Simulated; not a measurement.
# C₂H₂Te: single points with varied inputs

How do the results and run time of C₂H₂Te respond when the settings are drawn wide?

Program: an electronic-structure code, Gaussian basis. Level of theory: the settings change from run to run. These are calculated values, not measurements.

1 further run of the same task is left out (for a known fault of the program).

## 1. The relaxed structure

The structure was relaxed beforehand with PBE0-D4 in a triple-zeta def2 set. Te takes a core potential in def2 sets; no spin-orbit term is included.

SMILES `C#C[TeH]`, 5 atoms, charge 0, spin multiplicity 1.

Atoms are counted from 1 here; the program's logs count them from 0.

Bond lengths: C1–C2 1.205 Å, C1–H4 1.065 Å, C2–Te3 2.019 Å, Te3–H5 1.660 Å. Angles: C2–C1–H4 179.3°, C1–C2–Te3 175.6°, C2–Te3–H5 93.4°.

As a file:

```xyz
5
charge 0, multiplicity 1
C    -0.73569   -1.11261    0.39248
C     0.09728   -0.29847    0.08447
Te    1.60059    0.95891   -0.39965
H    -1.48167   -1.82355    0.66220
H     0.56930    2.20202   -0.78079
```

## 2. rPW86-PBE/x2c-TZVPPall

This run has D4 dispersion, the search for lower states set to full.

The input, in.yaml:

```yaml
crystal:
  periodic: [false, false, false]
  atoms:
    - {symbol: C, position_ang: [-0.735693, -1.112608, 0.392483]}
    - {symbol: C, position_ang: [0.097281, -0.298471, 0.084466]}
    - {symbol: Te, position_ang: [1.600588, 0.958915, -0.399654]}
    - {symbol: H, position_ang: [-1.481674, -1.823554, 0.662196]}
    - {symbol: H, position_ang: [0.569299, 2.202019, -0.780791]}
basis:
  gaussian: {orbitals: x2c-TZVPPall}
hamiltonian: {xc: {name: rPW86-PBE}, dispersion: d4}
scf: {lower_state_search: full}
output: {forces: true}
```

The run is started by

```bash
> dft run in.yaml --threads 2 --pin off --events-out ev --progress --plain --max-ram 4352MiB
```

The program printed:

```text
Functional definition: rPW86-PBE
  name "rPW86-PBE"
  cite "Murray, Lee & Langreth, J. Chem. Theory Comput. 5, 2754 (2009) doi:10.1021/ct900365q"
  cite "Perdew, Burke & Ernzerhof, Phys. Rev. Lett. 77, 3865 (1996) doi:10.1103/PhysRevLett.77.3865"
  parent pbe
  exchange = rpw86_x
  correlation = pbe_c
979 factors; their error is unknown
mean field evaluation 1: about -187007.8924 eV, gradient 8.3e1 eV
mean field evaluation 2: about -186833.4519 eV, gradient 2.0e2 eV
mean field evaluation 4: about -187023.1027 eV, gradient 3.6e1 eV
mean field evaluation 8: about -187025.6441 eV, gradient 1.9e-1 eV
mean field evaluation 16: about -187025.6325 eV, gradient 5.7e-3 eV
mean field evaluation 32: about -186999.9207 eV, gradient 5.2e1 eV
mean field -187025.63248465 eV, -6873.0652232841 hartree, gradient 1.5e-5 eV, S^2 0.000000; 0 other end points of the search recorded, 0 dependent functions left out
the calculation of the forces begins
reference -187025.63257084 eV, -6873.0652264514 hartree; 33, 33 occupied and 117, 117 virtual orbitals, 979 factors
Total energy: -187025.74475195 eV, -6873.0693490312 hartree
Relativity: scalar
Atom 0 at    -0.735693    -1.112608     0.392483 Å, force    -0.621262    -0.617605     0.233279 eV/Å
Atom 1 at     0.097281    -0.298471     0.084466 Å, force     0.261072     0.308294    -0.114546 eV/Å
Atom 2 at     1.600588     0.958915    -0.399654 Å, force     0.611299     0.059858    -0.043946 eV/Å
Atom 3 at    -1.481674    -1.823554     0.662196 Å, force    -0.034861    -0.031541     0.012019 eV/Å
Atom 4 at     0.569299     2.202019    -0.780791 Å, force    -0.216249     0.280994    -0.086806 eV/Å
Dipole moment:     0.056826     0.074802    -0.027535 e Å
```

Run time: 7 s. Hardware: 2 threads of Arm Neoverse V1, shared host.

Largest force 0.907 eV/Å, dipole 0.47 D.

## 3. r2SCANh/x2c-TZVPPall

Set apart from the defaults: D3(BJ) dispersion.

in.yaml: that of step 2 with these lines changed.

```diff
@@ -10,4 +10,2 @@
   gaussian: {orbitals: x2c-TZVPPall}
-hamiltonian: {xc: {name: rPW86-PBE}, dispersion: d4}
-scf: {lower_state_search: full}
-output: {forces: true}
+hamiltonian: {xc: {name: r2SCANh}, dispersion: d3bj}
```

Launched as before.

The program printed, shortened:

```text
Warning: the engine holds no damping parameters fitted to this dispersion correction and functional, so the run takes those fitted to r2scanh beside the three-body term, which d3bj leaves out (hamiltonian.dispersion, under Limitations)
Functional definition: r2SCANh
  name "r2SCANh"
  cite "Bursch, Neugebauer, Ehlert & Grimme, J. Chem. Phys. 156, 134105 (2022) doi:10.1063/5.0086040"
  cite "Furness, Kaplan, Ning, Perdew & Sun, J. Phys. Chem. Lett. 11, 8208 (2020) doi:10.1021/acs.jpclett.0c02405"
  cite "Furness, Kaplan, Ning, Perdew & Sun, J. Phys. Chem. Lett. 11, 9248 (2020) doi:10.1021/acs.jpclett.0c03077"
  parent r2scan
[...]
1034 factors; their error is unknown
[...]
mean field -186976.13414207 eV, -6871.2461927454 hartree, gradient 2.1e-5 eV, S^2 0.000000; 0 other end points of the search recorded, 0 dependent functions left out
reference -186976.13415017 eV, -6871.2461930432 hartree; 33, 33 occupied and 117, 117 virtual orbitals, 1034 factors
Total energy: -186976.16237300 eV, -6871.2472302129 hartree
Relativity: scalar
```

It took 5.5 s on 2 threads of Arm Neoverse V1, shared host; peak memory 0.35 GiB.

## 4. wB97M-V/def2-SVP

in.yaml: that of step 3 with these lines changed.

```diff
@@ -9,3 +9,4 @@
 basis:
-  gaussian: {orbitals: x2c-TZVPPall}
-hamiltonian: {xc: {name: r2SCANh}, dispersion: d3bj}
+  gaussian: {orbitals: def2-SVP}
+hamiltonian: {xc: {name: wB97M-V}}
+output: {forces: true}
```

The command is unchanged.

The program printed, shortened:

```text
Functional definition: wB97M-V
  name "wB97M-V"
  cite "Mardirossian & Head-Gordon, J. Chem. Phys. 144, 214110 (2016) doi:10.1063/1.4952647"
  cite "Becke, J. Chem. Phys. 107, 8554 (1997) doi:10.1063/1.475007"
  cite "Vydrov & Van Voorhis, J. Chem. Phys. 133, 244103 (2010) doi:10.1063/1.3521275"
  # Of w^i u^j: cxij and so on, Table III.
[...]
  gx(w, u) = 1 - cx + cx01*u + cx10*w
  gss(w, u) = css00 + css04*u^4 + css10*w + css20*w^2 + css43*w^4*u^3
  gos(w, u) = cos00 + cos10*w + (cos20 + cos21*u)*w^2 + (cos60 + cos61*u)*w^6
[...]
      + integral(e_c_pw_mod_opposite_spin*gos(b97_w_opposite, b97_u_opposite)) + vv10(b, c)
727 factors; integrals over basis functions are off by at most 1.1e-3 eV
174 factors; integrals over basis functions are off by at most 1.2e-5 eV
[...]
mean field -9393.69940991 eV, -345.2120860360 hartree, gradient 4.9e-5 eV, S^2 0.000000; 0 other end points of the search recorded, 0 dependent functions left out
[...]
reference -9393.69944321 eV, -345.2120872596 hartree; 19, 19 occupied and 45, 45 virtual orbitals, 727 factors
Total energy: -9393.69944321 eV, -345.2120872596 hartree
Atom 0 at    -0.735693    -1.112608     0.392483 Å, force    -0.358652    -0.325355     0.124130 eV/Å
Atom 1 at     0.097281    -0.298471     0.084466 Å, force     0.234649     0.254626    -0.095354 eV/Å
Atom 2 at     1.600588     0.958915    -0.399654 Å, force     0.381783     0.336823    -0.128873 eV/Å
Atom 3 at    -1.481674    -1.823554     0.662196 Å, force    -0.259138    -0.252993     0.095711 eV/Å
Atom 4 at     0.569299     2.202019    -0.780791 Å, force     0.001358    -0.013102     0.004386 eV/Å
Dipole moment:     0.018297     0.073318    -0.025541 e Å
```

It took 5 s on 2 threads of Arm Neoverse V1, shared host.

Largest force 0.525 eV/Å, dipole 0.38 D.

## 5. SVWN5/x2c-TZVPPall

This run has coordinates scaled by 0.92, finite nuclei, a point charge of -1.00 e beside it.

The input, in.yaml:

```yaml
crystal:
  periodic: [false, false, false]
  atoms:
    - {symbol: C, position_ang: [-0.676838, -1.023600, 0.361085]}
    - {symbol: C, position_ang: [0.089498, -0.274594, 0.077709]}
    - {symbol: Te, position_ang: [1.472541, 0.882202, -0.367682]}
    - {symbol: H, position_ang: [-1.363140, -1.677670, 0.609220]}
    - {symbol: H, position_ang: [0.523755, 2.025858, -0.718328]}
basis:
  gaussian: {orbitals: x2c-TZVPPall, nuclear_model: gaussian, point_charges: [{charge: -1.00, position_ang: [4.810, -0.727, 0.450]}]}
hamiltonian: {xc: {name: SVWN5}}
output: {forces: true}
```

Launched as before.

The program printed, shortened:

```text
Functional definition: SVWN5
  name "SVWN5"
  cite "Dirac, Proc. Camb. Phil. Soc. 26, 376 (1930) doi:10.1017/S0305004100016108"
  cite "Slater, Phys. Rev. 81, 385 (1951) doi:10.1103/PhysRev.81.385"
  cite "Vosko, Wilk & Nusair, Can. J. Phys. 58, 1200 (1980) doi:10.1139/p80-159"
[...]
979 factors; their error is unknown
[...]
mean field -186779.47990375 eV, -6864.0192827843 hartree, gradient 3.3e-5 eV, S^2 0.000000; 0 other end points of the search recorded, 0 dependent functions left out
[...]
reference -186779.47993310 eV, -6864.0192838629 hartree; 33, 33 occupied and 117, 117 virtual orbitals, 979 factors
Total energy: -186779.47993310 eV, -6864.0192838629 hartree
Relativity: scalar
Atom 0 at    -0.676838    -1.023600     0.361085 Å, force    -6.624398    -6.463419     2.444337 eV/Å
Atom 1 at     0.089498    -0.274594     0.077709 Å, force     6.223442     6.677450    -2.520942 eV/Å
Atom 2 at     1.472541     0.882202    -0.367682 Å, force     5.884896     0.274407    -0.240902 eV/Å
Atom 3 at    -1.363140    -1.677670     0.609220 Å, force    -3.123541    -3.047666     1.158105 eV/Å
Atom 4 at     0.523755     2.025858    -0.718328 Å, force    -2.154684     2.461930    -0.778505 eV/Å
Dipole moment:     0.346000     0.013895     0.012195 e Å
```

It took 1.8 s on 2 threads of Arm Neoverse V1, shared host.

Largest force 9.573 eV/Å, dipole 1.66 D.

## 6. CCSD(T)/def2-TZVP

Options: multiplicity 3, restricted open-shell orbitals.

The input, in.yaml:

```yaml
crystal:
  periodic: [false, false, false]
  atoms:
    - {symbol: C, position_ang: [-0.735693, -1.112608, 0.392483]}
    - {symbol: C, position_ang: [0.097281, -0.298471, 0.084466]}
    - {symbol: Te, position_ang: [1.600588, 0.958915, -0.399654]}
    - {symbol: H, position_ang: [-1.481674, -1.823554, 0.662196]}
    - {symbol: H, position_ang: [0.569299, 2.202019, -0.780791]}
basis:
  gaussian: {orbitals: def2-TZVP}
magnetization: {spin_polarized: false, initial_magnetization: 2}
hamiltonian: {xc: {name: HF}}
correlation: {method: ccsd_t}
```

Launched as before.

The program printed, shortened:

```text
Functional definition: HF
  name "HF"
  cite "Fock, Z. Phys. 61, 126 (1930) doi:10.1007/BF01340294"
  parent pbe
[...]
975 factors; integrals over basis functions are off by at most 7.8e-4 eV
[...]
mean field -9353.02465247 eV, -343.7173162706 hartree, gradient 8.6e-6 eV, S^2 2.000000; 10 other end points of the search recorded, 0 dependent functions left out
[...]
determinant -9353.02465247 eV, -343.7173162706 hartree, with singles and doubles -9373.29765132 eV, -344.4623352366 hartree
determinant -9351.86070139 eV, -343.6745418574 hartree, with singles and doubles -9372.23582432 eV, -344.4233138142 hartree
determinant -9351.83263697 eV, -343.6735105088 hartree, with singles and doubles -9371.69936917 eV, -344.4035994510 hartree
determinant -9351.82582062 eV, -343.6732600126 hartree, with singles and doubles -9371.57651459 eV, -344.3990846286 hartree
determinant -9351.73052362 eV, -343.6697579124 hartree, with singles and doubles -9372.65936832 eV, -344.4388787690 hartree
determinant -9351.58539811 eV, -343.6644246484 hartree, with singles and doubles -9371.51501041 eV, -344.3968243914 hartree
6 core orbitals not correlated: weight in the atoms' cores, before any rotation towards them, 1.000 or more for the frozen orbitals, at most 0.000 for the correlated occupied ones
reference -9353.02465247 eV, -343.7173162706 hartree; 14, 12 occupied and 104, 106 virtual orbitals, 975 factors
second order -20.37569798 eV of doubles, -0.09217959 eV of singles
cycle   1  -20.15387242 eV  change   -7.3e-1 eV  update   2.0e-2
[...]
cycle  12  -20.18233232 eV  change    1.3e-5 eV  update   2.0e-5
perturbative correction -0.76931348 eV, -0.0282717488 hartree
Total energy: -9373.97629827 eV, -344.4872750520 hartree
```

Run time: 2.2 min. Hardware: 2 threads of Arm Neoverse V1, shared host; peak memory 1.6 GiB.

T1 0.019.

## 7. PBE0/def2-TZVPD

Set apart from the defaults: D3(BJ) dispersion.

in.yaml: that of step 6 with these lines changed.

```diff
@@ -9,5 +9,3 @@
 basis:
-  gaussian: {orbitals: def2-TZVP}
-magnetization: {spin_polarized: false, initial_magnetization: 2}
-hamiltonian: {xc: {name: HF}}
-correlation: {method: ccsd_t}
+  gaussian: {orbitals: def2-TZVPD}
+hamiltonian: {xc: {name: PBE0}, dispersion: d3bj}
```

The command is unchanged.

The program printed:

```text
Functional definition: PBE0
  name "PBE0"
  cite "Adamo & Barone, J. Chem. Phys. 110, 6158 (1999) doi:10.1063/1.478522"
  cite "Perdew, Burke & Ernzerhof, Phys. Rev. Lett. 77, 3865 (1996) doi:10.1103/PhysRevLett.77.3865"
  parent pbe
  parameter a = 0.25
  parameter kappa = 0.804
  parameter beta = 0.06672455060314922
  exchange = (1 - a)*pbe_x(kappa = kappa, mu = beta*pi^2/3) + a*exact_x
  correlation = pbe_c(beta = beta)
927 factors; their error is unknown
mean field evaluation 1: about -9387.9753 eV, gradient 5.4e1 eV
mean field evaluation 2: about -9360.3234 eV, gradient 1.1e2 eV
mean field evaluation 4: about -9395.5088 eV, gradient 7.3e0 eV
mean field evaluation 8: about -9395.6201 eV, gradient 1.6e-1 eV
mean field evaluation 16: about -9395.7825 eV, gradient 3.5e-4 eV
mean field -9395.78249844 eV, -345.2886381277 hartree, gradient 3.0e-5 eV, S^2 0.000000; 0 other end points of the search recorded, 0 dependent functions left out
reference -9395.78252796 eV, -345.2886392125 hartree; 19, 19 occupied and 132, 132 virtual orbitals, 927 factors
Total energy: -9395.86968326 eV, -345.2918421105 hartree
```

Wall time 2.8 s (2 threads of Arm Neoverse V1, shared host); peak memory 0.27 GiB.

## 8. CAM-B3LYP/STO-3G

in.yaml: that of step 7 with these lines changed.

```diff
@@ -9,3 +9,3 @@
 basis:
-  gaussian: {orbitals: def2-TZVPD}
-hamiltonian: {xc: {name: PBE0}, dispersion: d3bj}
+  gaussian: {orbitals: STO-3G}
+hamiltonian: {xc: {name: CAM-B3LYP}}
```

Same command.

The program printed, shortened:

```text
Functional definition: CAM-B3LYP
  name "CAM-B3LYP"
  cite "Yanai, Tew & Handy, Chem. Phys. Lett. 393, 51 (2004) doi:10.1016/j.cplett.2004.06.011"
  cite "Iikura, Tsuneda, Yanai & Hirao, J. Chem. Phys. 115, 3540 (2001) doi:10.1063/1.1383587"
  cite "Becke, Phys. Rev. A 38, 3098 (1988) doi:10.1103/PhysRevA.38.3098"
  cite "Lee, Yang & Parr, Phys. Rev. B 37, 785 (1988) doi:10.1103/PhysRevB.37.785"
  cite "Vosko, Wilk & Nusair, Can. J. Phys. 58, 1200 (1980) doi:10.1139/p80-159"
[...]
  # Exact exchange under (alpha + beta erf(omega r))/r, Becke's under what is left of 1/r.
[...]
450 factors; integrals over basis functions are off by at most 3.8e-5 eV
117 factors; integrals over basis functions are off by at most 2.0e-6 eV
[...]
mean field -180296.32667529 eV, -6625.7677960774 hartree, gradient 3.3e-6 eV, S^2 0.000000; 0 other end points of the search recorded, 0 dependent functions left out
reference -180296.32675705 eV, -6625.7677990819 hartree; 33, 33 occupied and 6, 6 virtual orbitals, 450 factors
Total energy: -180296.32675705 eV, -6625.7677990819 hartree
```

Wall time 0.7 s (2 threads of Arm Neoverse V1, shared host).

## 9. All runs side by side

```tsv
level	charge	multiplicity	geometry	functions	energy (eV)	time
rPW86-PBE/x2c-TZVPPall	0	1	relaxed	150	-187025.745	7 s
r2SCANh/x2c-TZVPPall	0	1	relaxed	150	-186976.162	5.5 s
wB97M-V/def2-SVP	0	1	relaxed	64	-9393.699	5 s
SVWN5/x2c-TZVPPall	0	1	scaled, point charge	150	-186779.480	1.8 s
CCSD(T)/def2-TZVP	0	3	relaxed	124	-9373.976	2.2 min
PBE0/def2-TZVPD	0	1	relaxed	151	-9395.870	2.8 s
CAM-B3LYP/STO-3G	0	1	relaxed	39	-180296.327	0.7 s
```

## 10. Outcome

| quantity | value |
| --- | --- |
| runs | 7 |
| quickest | CAM-B3LYP/STO-3G, 0.7 s |
| slowest | CCSD(T)/def2-TZVP, 2.2 min |
| spread of total energies, same state and geometry | 177632.0 eV |
| dipole, same state and geometry | 0.38 to 0.47 D |

What this shows: CCSD(T)/def2-TZVP took 188 times as long as CAM-B3LYP/STO-3G. The jobs differ in tasks and options as well as level. The totals spread over 177632 eV; they can't be compared across methods or bases. At the PBE0-D4/def2-TZVP geometry and in the same state, runs without warnings or point charges leave forces up to 0.91 eV/Å (rPW86-PBE/x2c-TZVPPall).
